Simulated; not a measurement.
# AlClH₃OSb: one molecule under many settings

Aim: run AlClH₃OSb under a spread of inputs, and see what each costs and gives.

Method: the settings change from run to run; program: unnamed code, Gaussian basis.

### Step 1. The relaxed structure

The structure was relaxed beforehand with PBE0-D4 in a triple-zeta def2 set. Sb takes a core potential in def2 sets; no spin-orbit term is included.

SMILES `[OH][AlH][SbH][Cl]`, 7 atoms, charge 0, spin multiplicity 1.

Atoms are counted from 1 here; the program's logs count them from 0.

Bond lengths: O1–Al2 1.690 Å, O1–H5 0.960 Å, Al2–Sb3 2.680 Å, Al2–H6 1.580 Å, Sb3–Cl4 2.388 Å, Sb3–H7 1.717 Å. Angles: Al2–O1–H5 119.2°, O1–Al2–Sb3 115.1°, O1–Al2–H6 118.9°, Sb3–Al2–H6 126.0°, Al2–Sb3–Cl4 89.1°, Al2–Sb3–H7 86.6°, Cl4–Sb3–H7 94.0°.

### Step 2. PBE/def2-SVP

Set apart from the defaults: high accuracy.

in.yaml reads:

```yaml
crystal:
  periodic: [false, false, false]
  atoms:
    - {symbol: O, position_ang: [-1.090138, 1.314111, -0.644217]}
    - {symbol: Al, position_ang: [-0.011858, 0.939711, 0.602734]}
    - {symbol: Sb, position_ang: [0.590841, -1.660265, 0.843577]}
    - {symbol: Cl, position_ang: [-0.618895, -2.090459, -1.170095]}
    - {symbol: H, position_ang: [-1.395380, 0.613387, -1.224870]}
    - {symbol: H, position_ang: [0.530053, 2.106482, 1.519210]}
    - {symbol: H, position_ang: [2.056477, -1.290967, 0.027963]}
basis:
  gaussian: {orbitals: def2-SVP}
hamiltonian: {xc: {name: PBE}}
accuracy: high
output: {forces: true}
```

Command:

```console
dft run in.yaml --threads 2 --pin off --events-out ev --progress --plain --max-ram 4352MiB
```

Log:

```text
Functional definition: PBE
  name "PBE"
  cite "Perdew, Burke & Ernzerhof, Phys. Rev. Lett. 77, 3865 (1996) doi:10.1103/PhysRevLett.77.3865"
  parent pbe
  parameter kappa = 0.804
  parameter beta = 0.06672455060314922
  exchange = pbe_x(kappa = kappa, mu = beta*pi^2/3)
  correlation = pbe_c(beta = beta)
2008 factors; integrals over basis functions are off by at most 3.9e-9 eV
mean field evaluation 1: about -27729.4054 eV, gradient 6.1e1 eV
mean field evaluation 2: about -27598.7944 eV, gradient 1.8e2 eV
mean field evaluation 4: about -27735.8888 eV, gradient 1.3e1 eV
mean field evaluation 8: about -27736.4515 eV, gradient 6.0e-1 eV
mean field evaluation 16: about -27736.4447 eV, gradient 1.5e-4 eV
mean field -27736.44465502 eV, -1019.2955406347 hartree, gradient 7.7e-8 eV, S^2 0.000000; 0 other end points of the search recorded, 0 dependent functions left out
the calculation of the forces begins
reference -27736.44465847 eV, -1019.2955407613 hartree; 32, 32 occupied and 59, 59 virtual orbitals, 2008 factors
Total energy: -27736.44465847 eV, -1019.2955407613 hartree
Atom 0 at    -1.090138     1.314111    -0.644217 Å, force    -0.260276     0.761810    -0.112343 eV/Å
Atom 1 at    -0.011858     0.939711     0.602734 Å, force     0.441703    -0.269853     0.451600 eV/Å
Atom 2 at     0.590841    -1.660265     0.843577 Å, force     0.097553    -0.143931     0.769896 eV/Å
Atom 3 at    -0.618895    -2.090459    -1.170095 Å, force    -0.395496    -0.077152    -0.580649 eV/Å
Atom 4 at    -1.395380     0.613387    -1.224870 Å, force    -0.254503    -0.563755    -0.479943 eV/Å
Atom 5 at     0.530053     2.106482     1.519210 Å, force     0.034786     0.198790     0.097121 eV/Å
Atom 6 at     2.056477    -1.290967     0.027963 Å, force     0.336232     0.094091    -0.145684 eV/Å
Dipole moment:     0.170437    -0.032275     0.306761 e Å
```

It took 6 s on 2 threads of Arm Neoverse V1, shared host.

Largest force 0.813 eV/Å, dipole 1.69 D.

### Step 3. wPBEh/ANO-RCC-VTZP

Set apart from the defaults: atoms shaken by 0.08 Å, high accuracy, the search for lower states set to light.

in.yaml reads:

```yaml
crystal:
  periodic: [false, false, false]
  atoms:
    - {symbol: O, position_ang: [-1.118041, 1.180265, -0.650384]}
    - {symbol: Al, position_ang: [0.057831, 0.916235, 0.523134]}
    - {symbol: Sb, position_ang: [0.673601, -1.674343, 0.811580]}
    - {symbol: Cl, position_ang: [-0.585652, -2.127501, -1.028394]}
    - {symbol: H, position_ang: [-1.379490, 0.504904, -1.196450]}
    - {symbol: H, position_ang: [0.477396, 2.090978, 1.541245]}
    - {symbol: H, position_ang: [2.072246, -1.251713, 0.002395]}
basis:
  gaussian: {orbitals: ANO-RCC-VTZP}
hamiltonian: {xc: {name: wPBEh}}
accuracy: high
scf: {lower_state_search: light}
output: {forces: true}
```

The command is unchanged.

Log (excerpt; [...] marks lines left out):

```text
Functional definition: wPBEh
  name "wPBEh"
  cite "Heyd, Scuseria & Ernzerhof, J. Chem. Phys. 118, 8207 (2003) doi:10.1063/1.1564060"
  cite "Krukau, Vydrov, Izmaylov & Scuseria, J. Chem. Phys. 125, 224106 (2006) doi:10.1063/1.2404663"
  cite "Heyd & Scuseria, J. Chem. Phys. 120, 7274 (2004) doi:10.1063/1.1668634"
  cite "Ernzerhof & Perdew, J. Chem. Phys. 109, 3313 (1998) doi:10.1063/1.476928"
  cite "Perdew, Burke & Ernzerhof, Phys. Rev. Lett. 77, 3865 (1996) doi:10.1103/PhysRevLett.77.3865"
  parent pbe
[...]
3827 factors; integrals over basis functions are off by at most 5.0e-9 eV
152 factors; integrals over basis functions are off by at most 1.2e-9 eV
[...]
mean field -197602.89376001 eV, -7261.7724056284 hartree, gradient 7.9e-8 eV, S^2 0.000000; 0 other end points of the search recorded, 0 dependent functions left out
[...]
reference -197602.89376653 eV, -7261.7724058680 hartree; 46, 46 occupied and 162, 162 virtual orbitals, 3827 factors
Total energy: -197602.89376653 eV, -7261.7724058680 hartree
Relativity: scalar
Atom 0 at    -1.118041     1.180265    -0.650384 Å, force     0.793781     2.528348     1.613221 eV/Å
Atom 1 at     0.057831     0.916235     0.523134 Å, force     0.113371     0.115273     0.901370 eV/Å
Atom 2 at     0.673601    -1.674343     0.811580 Å, force     0.364521     0.326832     1.829248 eV/Å
Atom 3 at    -0.585652    -2.127501    -1.028394 Å, force    -0.913945    -0.477065    -1.510925 eV/Å
Atom 4 at    -1.379490     0.504904    -1.196450 Å, force    -0.996806    -2.350286    -1.971188 eV/Å
Atom 5 at     0.477396     2.090978     1.541245 Å, force    -0.035870    -0.204798    -0.387922 eV/Å
Atom 6 at     2.072246    -1.251713     0.002395 Å, force     0.674949     0.061697    -0.473805 eV/Å
Dipole moment:     0.284520    -0.025221     0.232583 e Å
```

It took 6.3 min on 2 threads of Arm Neoverse V1, shared host; peak memory 1.8 GiB.

Largest force 3.225 eV/Å, dipole 1.77 D.

### Step 4. wB97X-V/ANO-RCC-VTZP

Options: unrestricted orbitals.

in.yaml reads:

```yaml
crystal:
  periodic: [false, false, false]
  atoms:
    - {symbol: O, position_ang: [-1.090138, 1.314111, -0.644217]}
    - {symbol: Al, position_ang: [-0.011858, 0.939711, 0.602734]}
    - {symbol: Sb, position_ang: [0.590841, -1.660265, 0.843577]}
    - {symbol: Cl, position_ang: [-0.618895, -2.090459, -1.170095]}
    - {symbol: H, position_ang: [-1.395380, 0.613387, -1.224870]}
    - {symbol: H, position_ang: [0.530053, 2.106482, 1.519210]}
    - {symbol: H, position_ang: [2.056477, -1.290967, 0.027963]}
basis:
  gaussian: {orbitals: ANO-RCC-VTZP}
magnetization: {spin_polarized: true, initial_magnetization: 0}
hamiltonian: {xc: {name: wB97X-V}}
output: {forces: true}
```

Same command.

Log (excerpt; [...] marks lines left out):

```text
Functional definition: wB97X-V
  name "wB97X-V"
  cite "Mardirossian & Head-Gordon, Phys. Chem. Chem. Phys. 16, 9904 (2014) doi:10.1039/C3CP54374A"
  cite "Becke, J. Chem. Phys. 107, 8554 (1997) doi:10.1063/1.475007"
  cite "Vydrov & Van Voorhis, J. Chem. Phys. 133, 244103 (2010) doi:10.1063/1.3521275"
[...]
      + integral(e_c_pw_opposite_spin*poly(b97_u_opposite, cos0, cos1)) + vv10(b, c)
1870 factors; their error is unknown
350 factors; integrals over basis functions are off by at most 1.1e-5 eV
[...]
mean field -197611.28321444 eV, -7262.0807123920 hartree, gradient 5.6e-5 eV, S^2 0.000000; 0 other end points of the search recorded, 0 dependent functions left out
[...]
reference -197611.28321092 eV, -7262.0807122628 hartree; 46, 46 occupied and 162, 162 virtual orbitals, 1870 factors
Total energy: -197611.28321092 eV, -7262.0807122628 hartree
Relativity: scalar
Atom 0 at    -1.090138     1.314111    -0.644217 Å, force    -0.107793    -0.019236    -0.158163 eV/Å
Atom 1 at    -0.011858     0.939711     0.602734 Å, force     0.154609    -0.048788     0.255904 eV/Å
Atom 2 at     0.590841    -1.660265     0.843577 Å, force     0.069147     0.167779    -0.131228 eV/Å
Atom 3 at    -0.618895    -2.090459    -1.170095 Å, force     0.033578    -0.003890     0.043277 eV/Å
Atom 4 at    -1.395380     0.613387    -1.224870 Å, force    -0.029595     0.036386    -0.023233 eV/Å
Atom 5 at     0.530053     2.106482     1.519210 Å, force    -0.012452    -0.073830    -0.046425 eV/Å
Atom 6 at     2.056477    -1.290967     0.027963 Å, force    -0.107495    -0.058422     0.059868 eV/Å
Dipole moment:     0.264074     0.005426     0.426488 e Å
```

Wall time 69 s (2 threads of Arm Neoverse V1, shared host); peak memory 1.3 GiB.

Largest force 0.303 eV/Å, dipole 2.41 D, ⟨S²⟩ 0.000.

### Step 5. wB97X/x2c-TZVPPall

Options: charge +1, multiplicity 2, the search for lower states set to light.

Edit in.yaml of step 4 so:

```diff
@@ -11,5 +11,7 @@
 basis:
-  gaussian: {orbitals: ANO-RCC-VTZP}
-magnetization: {spin_polarized: true, initial_magnetization: 0}
-hamiltonian: {xc: {name: wB97X-V}}
+  gaussian: {orbitals: x2c-TZVPPall}
+total_charge: 1
+magnetization: {spin_polarized: true, initial_magnetization: 1}
+hamiltonian: {xc: {name: wB97X}}
+scf: {lower_state_search: light}
 output: {forces: true}
```

Launched as before.

Log (excerpt; [...] marks lines left out):

```text
Functional definition: wB97X
  name "wB97X"
  cite "Chai & Head-Gordon, J. Chem. Phys. 128, 084106 (2008) doi:10.1063/1.2834918"
  cite "Becke, J. Chem. Phys. 107, 8554 (1997) doi:10.1063/1.475007"
[...]
  # The coefficients of nought are those of the uniform gas.
[...]
      + exact_x_lr(omega)
[...]
      + integral(e_c_pw_opposite_spin*poly(b97_u_opposite, 1, cos1, cos2, cos3, cos4))
1461 factors; their error is unknown
274 factors; integrals over basis functions are off by at most 1.6e-5 eV
[...]
mean field -197622.93608654 eV, -7262.5089475430 hartree, gradient 5.4e-5 eV, S^2 0.760063; 2 other end points of the search recorded, 0 dependent functions left out
[...]
reference -197622.93605294 eV, -7262.5089463083 hartree; 46, 45 occupied and 171, 172 virtual orbitals, 1461 factors
Total energy: -197622.93605294 eV, -7262.5089463083 hartree
Relativity: scalar
Atom 0 at    -1.090138     1.314111    -0.644217 Å, force     0.725318    -1.041822     0.593860 eV/Å
Atom 1 at    -0.011858     0.939711     0.602734 Å, force    -1.052190     2.373082    -0.429004 eV/Å
Atom 2 at     0.590841    -1.660265     0.843577 Å, force    -0.263765    -0.935371    -1.252231 eV/Å
Atom 3 at    -0.618895    -2.090459    -1.170095 Å, force     0.716187     0.113352     1.141011 eV/Å
Atom 4 at    -1.395380     0.613387    -1.224870 Å, force    -0.249483     0.312821    -0.203132 eV/Å
Atom 5 at     0.530053     2.106482     1.519210 Å, force     0.192405    -0.581816     0.044903 eV/Å
Atom 6 at     2.056477    -1.290967     0.027963 Å, force    -0.068473    -0.240246     0.104594 eV/Å
Dipole moment:     0.391784     0.160447     0.551240 e Å
```

Wall time 48 s (2 threads of Arm Neoverse V1, shared host); peak memory 1.3 GiB.

Largest force 2.631 eV/Å, ⟨S²⟩ 0.760.

### Step 6. B3LYP/def2-mTZVPP

Edit in.yaml of step 5 so:

```diff
@@ -11,7 +11,4 @@
 basis:
-  gaussian: {orbitals: x2c-TZVPPall}
-total_charge: 1
-magnetization: {spin_polarized: true, initial_magnetization: 1}
-hamiltonian: {xc: {name: wB97X}}
-scf: {lower_state_search: light}
+  gaussian: {orbitals: def2-mTZVPP}
+hamiltonian: {xc: {name: B3LYP}}
 output: {forces: true}
```

Same command.

Log (excerpt; [...] marks lines left out):

```text
Functional definition: B3LYP
  name "B3LYP"
  cite "Stephens, Devlin, Chabalowski & Frisch, J. Phys. Chem. 98, 11623 (1994) doi:10.1021/j100096a001"
  cite "Becke, Phys. Rev. A 38, 3098 (1988) doi:10.1103/PhysRevA.38.3098"
  cite "Lee, Yang & Parr, Phys. Rev. B 37, 785 (1988) doi:10.1103/PhysRevB.37.785"
  cite "Vosko, Wilk & Nusair, Can. J. Phys. 58, 1200 (1980) doi:10.1139/p80-159"
[...]
1207 factors; integrals over basis functions are off by at most 8.4e-4 eV
[...]
mean field -27760.21156247 eV, -1020.1689583737 hartree, gradient 2.9e-5 eV, S^2 0.000000; 0 other end points of the search recorded, 0 dependent functions left out
[...]
reference -27760.21183609 eV, -1020.1689684289 hartree; 32, 32 occupied and 92, 92 virtual orbitals, 1207 factors
Total energy: -27760.21183609 eV, -1020.1689684289 hartree
Atom 0 at    -1.090138     1.314111    -0.644217 Å, force    -0.152259     0.221073    -0.131380 eV/Å
Atom 1 at    -0.011858     0.939711     0.602734 Å, force     0.233098     0.113645     0.344016 eV/Å
Atom 2 at     0.590841    -1.660265     0.843577 Å, force     0.280086    -0.009920     0.573595 eV/Å
Atom 3 at    -0.618895    -2.090459    -1.170095 Å, force    -0.329114    -0.175217    -0.553778 eV/Å
Atom 4 at    -1.395380     0.613387    -1.224870 Å, force    -0.090972    -0.112250    -0.145407 eV/Å
Atom 5 at     0.530053     2.106482     1.519210 Å, force    -0.036343    -0.030265    -0.048594 eV/Å
Atom 6 at     2.056477    -1.290967     0.027963 Å, force     0.095506    -0.007066    -0.038452 eV/Å
Dipole moment:     0.247646    -0.003486     0.421660 e Å
```

It took 3.5 s on 2 threads of Arm Neoverse V1, shared host; peak memory 0.27 GiB.

Largest force 0.668 eV/Å, dipole 2.35 D.

### Step 7. PBE0-DH/def2-mTZVPP

Set apart from the defaults: coordinates scaled by 0.96.

in.yaml reads:

```yaml
crystal:
  periodic: [false, false, false]
  atoms:
    - {symbol: O, position_ang: [-1.046532, 1.261547, -0.618449]}
    - {symbol: Al, position_ang: [-0.011384, 0.902122, 0.578624]}
    - {symbol: Sb, position_ang: [0.567208, -1.593854, 0.809834]}
    - {symbol: Cl, position_ang: [-0.594139, -2.006840, -1.123292]}
    - {symbol: H, position_ang: [-1.339564, 0.588852, -1.175875]}
    - {symbol: H, position_ang: [0.508851, 2.022223, 1.458441]}
    - {symbol: H, position_ang: [1.974218, -1.239328, 0.026845]}
basis:
  gaussian: {orbitals: def2-mTZVPP}
hamiltonian: {xc: {name: PBE0-DH}}
output: {forces: true}
```

Launched as before.

Log (excerpt; [...] marks lines left out):

```text
Functional definition: PBE0-DH
  name "PBE0-DH"
  cite "Brémond & Adamo, J. Chem. Phys. 135, 024106 (2011) doi:10.1063/1.3604569"
  cite "Perdew, Burke & Ernzerhof, Phys. Rev. Lett. 77, 3865 (1996) doi:10.1103/PhysRevLett.77.3865"
[...]
1207 factors; integrals over basis functions are off by at most 8.0e-4 eV
[...]
mean field -27740.86183784 eV, -1019.4578691092 hartree, gradient 3.4e-6 eV, S^2 0.000000; 0 other end points of the search recorded, 0 dependent functions left out
15 core orbitals not correlated: weight in the atoms' cores, before any rotation towards them, 1.000 or more for the frozen orbitals, at most 0.000 for the correlated occupied ones
reference -27740.86186072 eV, -1019.4578699499 hartree; 17, 17 occupied and 92, 92 virtual orbitals, 1207 factors
second order -19.58321764 eV of doubles, -0.00000000 eV of singles
[...]
Total energy: -27743.30976292 eV, -1019.5478286967 hartree
Atom 0 at    -1.046532     1.261547    -0.618449 Å, force    -0.793458     1.924150    -0.458944 eV/Å
Atom 1 at    -0.011384     0.902122     0.578624 Å, force     1.062896    -0.260044     1.340259 eV/Å
Atom 2 at     0.567208    -1.593854     0.809834 Å, force     0.212454    -0.643937     1.871011 eV/Å
Atom 3 at    -0.594139    -2.006840    -1.123292 Å, force    -0.850225    -0.394536    -1.417546 eV/Å
Atom 4 at    -1.339564     0.588852    -1.175875 Å, force    -0.827803    -1.459486    -1.447424 eV/Å
Atom 5 at     0.508851     2.022223     1.458441 Å, force     0.338736     0.681911     0.550405 eV/Å
Atom 6 at     1.974218    -1.239328     0.026845 Å, force     0.857401     0.151941    -0.437761 eV/Å
Dipole moment:     0.216472     0.012579     0.310111 e Å
```

Wall time 9.5 s (2 threads of Arm Neoverse V1, shared host); peak memory 0.47 GiB.

Largest force 2.216 eV/Å, dipole 1.82 D.

### Step 8. B2PLYP/def2-mTZVP

Set apart from the defaults: high accuracy.

in.yaml reads:

```yaml
crystal:
  periodic: [false, false, false]
  atoms:
    - {symbol: O, position_ang: [-1.090138, 1.314111, -0.644217]}
    - {symbol: Al, position_ang: [-0.011858, 0.939711, 0.602734]}
    - {symbol: Sb, position_ang: [0.590841, -1.660265, 0.843577]}
    - {symbol: Cl, position_ang: [-0.618895, -2.090459, -1.170095]}
    - {symbol: H, position_ang: [-1.395380, 0.613387, -1.224870]}
    - {symbol: H, position_ang: [0.530053, 2.106482, 1.519210]}
    - {symbol: H, position_ang: [2.056477, -1.290967, 0.027963]}
basis:
  gaussian: {orbitals: def2-mTZVP}
hamiltonian: {xc: {name: B2PLYP}}
accuracy: high
```

Same command.

Log (excerpt; [...] marks lines left out):

```text
Functional definition: B2PLYP
  name "B2PLYP"
  cite "Grimme, J. Chem. Phys. 124, 034108 (2006) doi:10.1063/1.2148954"
  cite "Becke, Phys. Rev. A 38, 3098 (1988) doi:10.1103/PhysRevA.38.3098"
  cite "Lee, Yang & Parr, Phys. Rev. B 37, 785 (1988) doi:10.1103/PhysRevB.37.785"
[...]
2306 factors; integrals over basis functions are off by at most 5.0e-9 eV
[...]
mean field -27735.42909180 eV, -1019.2582193747 hartree, gradient 2.9e-8 eV, S^2 0.000000; 0 other end points of the search recorded, 0 dependent functions left out
15 core orbitals not correlated: weight in the atoms' cores, before any rotation towards them, 1.000 or more for the frozen orbitals, at most 0.000 for the correlated occupied ones
reference -27735.42911811 eV, -1019.2582203416 hartree; 17, 17 occupied and 81, 81 virtual orbitals, 2306 factors
second order -18.19764479 eV of doubles, -0.00000000 eV of singles
Total energy: -27740.34248221 eV, -1019.4387831416 hartree
```

Wall time 12 s (2 threads of Arm Neoverse V1, shared host); peak memory 0.48 GiB.

### Step 9. BHLYP/def2-SVP

Set apart from the defaults: density fitting with def2-universal-jkfit, D3(BJ) dispersion, high accuracy.

Edit in.yaml of step 8 so:

```diff
@@ -11,4 +11,4 @@
 basis:
-  gaussian: {orbitals: def2-mTZVP}
-hamiltonian: {xc: {name: B2PLYP}}
+  gaussian: {orbitals: def2-SVP, fitting: {mean_field: def2-universal-jkfit}}
+hamiltonian: {xc: {name: BHLYP}, dispersion: d3bj}
 accuracy: high
```

Launched as before.

Log:

```text
Functional definition: BHLYP
  name "BHLYP"
  cite "Becke, J. Chem. Phys. 98, 1372 (1993) doi:10.1063/1.464304"
  cite "Becke, Phys. Rev. A 38, 3098 (1988) doi:10.1103/PhysRevA.38.3098"
  cite "Lee, Yang & Parr, Phys. Rev. B 37, 785 (1988) doi:10.1103/PhysRevB.37.785"
  parameter a = 0.5
  exchange = (1 - a)*b88_x + a*exact_x
  correlation = lyp_c
605 factors; integrals over basis functions are off by at most 3.7e-1 eV
mean field evaluation 1: about -27740.5236 eV, gradient 4.8e1 eV
mean field evaluation 2: about -27735.0653 eV, gradient 7.1e1 eV
mean field evaluation 4: about -27744.9042 eV, gradient 1.5e0 eV
mean field evaluation 8: about -27744.9100 eV, gradient 9.7e-3 eV
mean field evaluation 16: about -27744.9100 eV, gradient 1.2e-6 eV
mean field -27744.91002275 eV, -1019.6066371605 hartree, gradient 2.5e-8 eV, S^2 0.000000; 0 other end points of the search recorded, 0 dependent functions left out
reference -27744.91004995 eV, -1019.6066381601 hartree; 32, 32 occupied and 59, 59 virtual orbitals, 605 factors
Total energy: -27745.24337421 eV, -1019.6188876008 hartree
```

Wall time 3.3 s (2 threads of Arm Neoverse V1, shared host).

### Step 10. PBE-QIDH/def2-mTZVPP

Edit in.yaml of step 9 so:

```diff
@@ -11,4 +11,3 @@
 basis:
-  gaussian: {orbitals: def2-SVP, fitting: {mean_field: def2-universal-jkfit}}
-hamiltonian: {xc: {name: BHLYP}, dispersion: d3bj}
-accuracy: high
+  gaussian: {orbitals: def2-mTZVPP}
+hamiltonian: {xc: {name: PBE-QIDH}}
```

The command is unchanged.

Log (excerpt; [...] marks lines left out):

```text
Functional definition: PBE-QIDH
  name "PBE-QIDH"
  cite "Brémond, Sancho-García, Pérez-Jiménez & Adamo, J. Chem. Phys. 141, 031101 (2014) doi:10.1063/1.4890314"
  cite "Perdew, Burke & Ernzerhof, Phys. Rev. Lett. 77, 3865 (1996) doi:10.1103/PhysRevLett.77.3865"
[...]
1207 factors; integrals over basis functions are off by at most 8.4e-4 eV
[...]
mean field -27728.54001026 eV, -1019.0050502976 hartree, gradient 7.3e-6 eV, S^2 0.000000; 0 other end points of the search recorded, 0 dependent functions left out
15 core orbitals not correlated: weight in the atoms' cores, before any rotation towards them, 1.000 or more for the frozen orbitals, at most 0.000 for the correlated occupied ones
reference -27728.54002436 eV, -1019.0050508158 hartree; 17, 17 occupied and 92, 92 virtual orbitals, 1207 factors
second order -18.01045241 eV of doubles, -0.00000000 eV of singles
Total energy: -27734.54350850 eV, -1019.2256747885 hartree
```

It took 4.2 s on 2 threads of Arm Neoverse V1, shared host; peak memory 0.27 GiB.

### Step 11. The runs in one table

| level | charge | multiplicity | geometry | functions | energy (eV) | time |
| --- | --- | --- | --- | --- | --- | --- |
| PBE/def2-SVP | 0 | 1 | relaxed | 91 | -27736.445 | 6 s |
| wPBEh/ANO-RCC-VTZP | 0 | 1 | shaken | 208 | -197602.894 | 6.3 min |
| wB97X-V/ANO-RCC-VTZP | 0 | 1 | relaxed | 208 | -197611.283 | 69 s |
| wB97X/x2c-TZVPPall | 1 | 2 | relaxed | 217 | -197622.936 | 48 s |
| B3LYP/def2-mTZVPP | 0 | 1 | relaxed | 124 | -27760.212 | 3.5 s |
| PBE0-DH/def2-mTZVPP | 0 | 1 | scaled | 124 | -27743.310 | 9.5 s |
| B2PLYP/def2-mTZVP | 0 | 1 | relaxed | 113 | -27740.342 | 12 s |
| BHLYP/def2-SVP | 0 | 1 | relaxed | 91 | -27745.243 | 3.3 s |
| PBE-QIDH/def2-mTZVPP | 0 | 1 | relaxed | 124 | -27734.544 | 4.2 s |

### Step 12. Outcome

```
                                         quantity                        value
                                             runs                            9
                                         quickest        BHLYP/def2-SVP, 3.3 s
                                          slowest  wPBEh/ANO-RCC-VTZP, 6.3 min
spread of total energies, same state and geometry                  169876.7 eV
                  dipole, same state and geometry               1.69 to 2.41 D
```

What this shows: Run time spans a factor of 116, from BHLYP/def2-SVP to wPBEh/ANO-RCC-VTZP. The jobs differ in tasks and options as well as level. Total energies at one charge and spin differ by 169877 eV between levels, so only differences within one level mean anything. Some of these runs are scalar-relativistic and others not, which shifts the totals of all-electron atoms past neon by eV; core potentials, where a basis has them, take the core out of the total altogether. At the PBE0-D4/def2-TZVP geometry and in the same state, runs without warnings or point charges leave forces up to 0.81 eV/Å (PBE/def2-SVP), against 3.2 eV/Å where the atoms were moved. At that geometry and state the dipole changes by 42 % between the lowest and highest value.
